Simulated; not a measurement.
Geometry optimisation, DFT LDA, scalar-relativistic, plane waves, PAW.

Input file:

```yaml
accuracy: low
crystal:
  lattice:
    - [0.0, 4.216, 4.216]
    - [4.216, 0.0, 4.216]
    - [4.216, 4.216, 0.0]
  atoms:
    - { symbol: Mg, position: [0.0, 0.0, 0.0] }
    - { symbol: O, position: [0.25, 0.25, 0.25] }
    - { symbol: Mg, position: [0.0, 0.0, 0.5] }
    - { symbol: O, position: [0.25, 0.25, 0.75] }
    - { symbol: Mg, position: [0.0, 0.5, 0.0] }
    - { symbol: O, position: [0.25, 0.75, 0.25] }
    - { symbol: Mg, position: [0.0, 0.5, 0.5] }
    - { symbol: O, position: [0.25, 0.75, 0.75] }
    - { symbol: Mg, position: [0.5, 0.0, 0.0] }
    - { symbol: O, position: [0.75, 0.25, 0.25] }
    - { symbol: Mg, position: [0.5, 0.0, 0.5] }
    - { symbol: O, position: [0.75, 0.25, 0.75] }
    - { symbol: Mg, position: [0.5, 0.5, 0.0] }
    - { symbol: O, position: [0.75, 0.75, 0.25] }
    - { symbol: Mg, position: [0.5, 0.5, 0.5] }
    - { symbol: O, position: [0.75, 0.75, 0.75] }
    - { symbol: Li, position: [0.3702342, 0.3802592, 0.8662185], spin: 1.0 }
magnetization:
  spin_polarized: true
basis:
  ecutwfc: 420.0
kpoints:
  mp_grid: { grid: [2, 2, 2] }
hamiltonian:
  xc: lda
  pseudopotentials: { kind: paw, paw: { folder: soft_1 } }
scf:
  occupations: { method: fermi_dirac, width: 0.05 }
  lower_state_search: "off"
relax:
  f_tol: 0.08
  max_steps: 25
  adjacent_minimum: "off"
```

Command:

```bash
$ dft run input.yaml --threads 2 --pin off --max-ram 5120MiB --backend cpu --events-out ev --progress --plain --runs-dir out
```

Problem. Where does it end, and by what steps?

Solution. The forces met the threshold. Limits of this set-up: coarse k mesh, PAW files made for another functional, a small cell, in which the defect meets its images, low accuracy level. After 4 steps the energy has fallen by 1.743 eV; Mg15 moved furthest, 0.17 Å.

```json
{"step": "0", "energy less start (eV)": "0.0000", "largest force component (eV/Å)": "2.965", "accepted": "yes"}
{"step": "1", "energy less start (eV)": "-1.1140", "largest force component (eV/Å)": "1.842", "accepted": "yes"}
{"step": "2", "energy less start (eV)": "-1.7143", "largest force component (eV/Å)": "0.315", "accepted": "yes"}
{"step": "3", "energy less start (eV)": "-1.7381", "largest force component (eV/Å)": "0.096", "accepted": "yes"}
{"step": "4", "energy less start (eV)": "-1.7429", "largest force component (eV/Å)": "0.017", "accepted": "yes"}
```

```xyz
17
Lattice="0.0000 4.2160 4.2160 4.2160 0.0000 4.2160 4.2160 4.2160 0.0000" Properties=species:S:1:pos:R:3
Mg -0.001 -0.003 0.000
O 2.077 2.075 2.138
Mg 2.107 2.104 0.000
O 4.245 4.243 2.138
Mg 2.207 -0.103 2.009
O 4.220 2.099 4.211
Mg 4.215 2.104 2.108
O 6.293 4.243 4.186
Mg -0.100 2.204 2.009
O 2.102 4.218 4.211
Mg 2.107 4.213 2.108
O 4.245 6.291 4.186
Mg 2.207 2.204 4.316
O 4.220 4.218 6.329
Mg 4.116 4.113 4.316
O 6.318 6.315 6.329
Li 5.269 5.267 3.162
```

Whether the end is a true minimum wasn't checked by a vibrational analysis.

The run took 18 s on 2 threads of Arm Neoverse V2 (shared host), peak memory 0.48 GiB.
